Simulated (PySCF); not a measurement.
# GeTe: bond curves at several levels of theory

One job finds the state of GeTe, follows it along the bond with each method and fits the curves.

The runs use PySCF 2.14.0; Ge cc-pVDZ-PP with ECP10, Te cc-pVDZ-PP with ECP28, scalar-relativistic core potentials.

**1. Set-up**

A driver script around PySCF takes these settings:

* atoms: Ge, Te
* charge: 0
* basis: Ge cc-pVDZ-PP with ECP10, Te cc-pVDZ-PP with ECP28
* Hamiltonian: scalar-relativistic core potentials
* basis functions: 46
* electrons treated: 46
* masses in u: 73.9212, 129.9062
* levels: PBE0, PBE, r²SCAN, r²SCAN0, LDA, PW91, HF, MP2, SCS-MP2, CCSD, CCSD(T)
* grid: 80 radial by 434 angular points
* occupations: held fixed by the projection of orbital angular momentum
* dissociation limit: Ge + Te, each in its ground configuration
* starting distance in angstrom: 2.480
* values of 2S to try: 0, 2, 4

Launch:

```
$ OMP_NUM_THREADS=1 python dia.py task.json out
```

After this run come: First curve: PBE0; Other states along the same grid; PBE (GGA); r²SCAN (meta-GGA); r²SCAN0; LDA (local density); PW91 (GGA); RHF (mean field); MP2 and coupled cluster.

What does the calculation give? Wanted: for each run, Re; ωe; De; μ.

**Answer**, as computed:

Lowest PBE0 solution found, without spin–orbit coupling: ¹Σ⁺ (singlet), closed shell. State 2 has its PBE0 minimum 1.88 eV higher. State 3 has its PBE0 minimum 4.06 eV higher. The other levels ran on the lowest alone.

```
      level    Re (Å)  ωe (cm⁻¹)  De (eV)  μ (D)
        RHF     2.330        355     2.03  -1.98
    RHF-MP2     2.368        329     4.09    n/a
RHF-SCS-MP2     2.368        329     3.91    n/a
   RHF-CCSD     2.362        334     3.69    n/a
RHF-CCSD(T)     2.382        317     3.97    n/a
        LDA     2.352        324     5.51  -1.14
        PBE     2.381        313     4.67  -1.24
       PW91     2.380        313     4.71  -1.24
     r²SCAN     2.355        328     4.41  -1.24
       PBE0     2.350        334     4.31  -1.41
    r²SCAN0     2.336        342     4.13  -1.39
   measured  2.340165      323.9      n/a    n/a
```

De is counted to Ge + Te in their ground configurations. A positive dipole means Ge(−)Te(+).

Measured values: Huber and Herzberg, Constants of Diatomic Molecules, 1979.

Differences from the measured constants:

```
      level  Re (mÅ)  ωe (%)
        RHF      -10    +9.6
    RHF-MP2      +28    +1.6
RHF-SCS-MP2      +28    +1.7
   RHF-CCSD      +22    +3.2
RHF-CCSD(T)      +42    -2.2
        LDA      +12    +0.2
        PBE      +41    -3.3
       PW91      +40    -3.3
     r²SCAN      +15    +1.2
       PBE0      +10    +3.1
    r²SCAN0       -5    +5.6
```

**Reading.** Against the measured constants, the bond length is nearest at r²SCAN0 (-5 mÅ) and farthest at RHF-CCSD(T) (+42 mÅ); the wavenumber is nearest at LDA (+0.2 %) and farthest at RHF (+9.6 %). Hartree–Fock falls on the short and stiff side, its usual fault. PBE gives a bond that is too long and too soft, as GGAs tend to. In a basis this small the correlated methods are far from their limit, so the ranking is that of method and basis together. Among the levels with a De in the table, it runs from 2.03 eV (RHF) to 5.51 eV (LDA).

Correlated steps freeze 8 core orbitals. These are scalar-relativistic numbers at best; spin–orbit coupling would shift them, the dissociation energy most. T1 is 0.020 near the minimum (highest on the curve 0.042), which may point to more than one leading configuration.

**Sources of the measured values.**

From Huber and Herzberg, Constants of Diatomic Molecules, 1979, for the gas: bond length Re 2.34016 Å; harmonic wavenumber ωe 323.9 cm⁻¹.
